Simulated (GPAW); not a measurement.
Crystal: H.

```
CELL_PARAMETERS angstrom
2.64964 0.00000 0.00000
0.00000 2.64964 0.00000
0.00000 0.00000 0.98049
ATOMIC_POSITIONS crystal
H 0.00000 0.00000 0.50000
```

| Quantity | Value |
| --- | --- |
| Program | GPAW 26.7.0 |
| Task | relaxation of cell and atoms |
| Functional | PBE |
| Potentials or basis | GPAW PAW data sets (gpaw-data 1.2.1) |
| Cutoff | 600 eV |
| Basis | pw |
| k mesh | 10 × 10 × 26 |
| Occupations | fermi-dirac, width 0.05 eV |
| Spin | no spin polarisation |

At the start: pressure 1.6 GPa; volume 6.88 Å³/atom.

Task: Where does the relaxation end?

Result: Over 8 steps the energy falls by 18.9 meV/atom and the volume is 10.12 Å³/atom (+47.0 %); space group P4/mmm (No. 123, to 0.05 Å).

Step by step:
| step | energy change (eV) | largest force (eV/Å) | pressure (GPa) | volume (Å³) |
| --- | --- | --- | --- | --- |
| 1 | 0.0000 | 0.0000 | 1.63 | 6.88 |
| 2 | -0.0003 | 0.0000 | 1.59 | 6.90 |
| 3 | -0.0145 | 0.0000 | 0.14 | 8.45 |
| 4 | -0.0171 | 0.0000 | -0.15 | 9.18 |
| 5 | -0.0183 | 0.0000 | -0.24 | 9.75 |
| 6 | -0.0187 | 0.0000 | -0.22 | 10.00 |
| 7 | -0.0189 | 0.0000 | -0.15 | 10.11 |
| 8 | -0.0189 | 0.0000 | -0.06 | 10.12 |

Final structure:
```xyz
1
Lattice="3.2042 0.0000 0.0000 0.0000 3.2042 0.0000 0.0000 0.0000 0.9858" Properties=species:S:1:pos:R:3 pbc="T T T"
H     0.0000    0.0000    0.4929
```

Caveat: the real-space grid changes only in steps as the cell moves; the volume moved by over 15 % at a fixed basis, so the end points are rough.

Cost: the PBE cell relaxation behind this needed 79 s (wall time) on one thread of Arm Neoverse V1. The host was shared with other jobs.
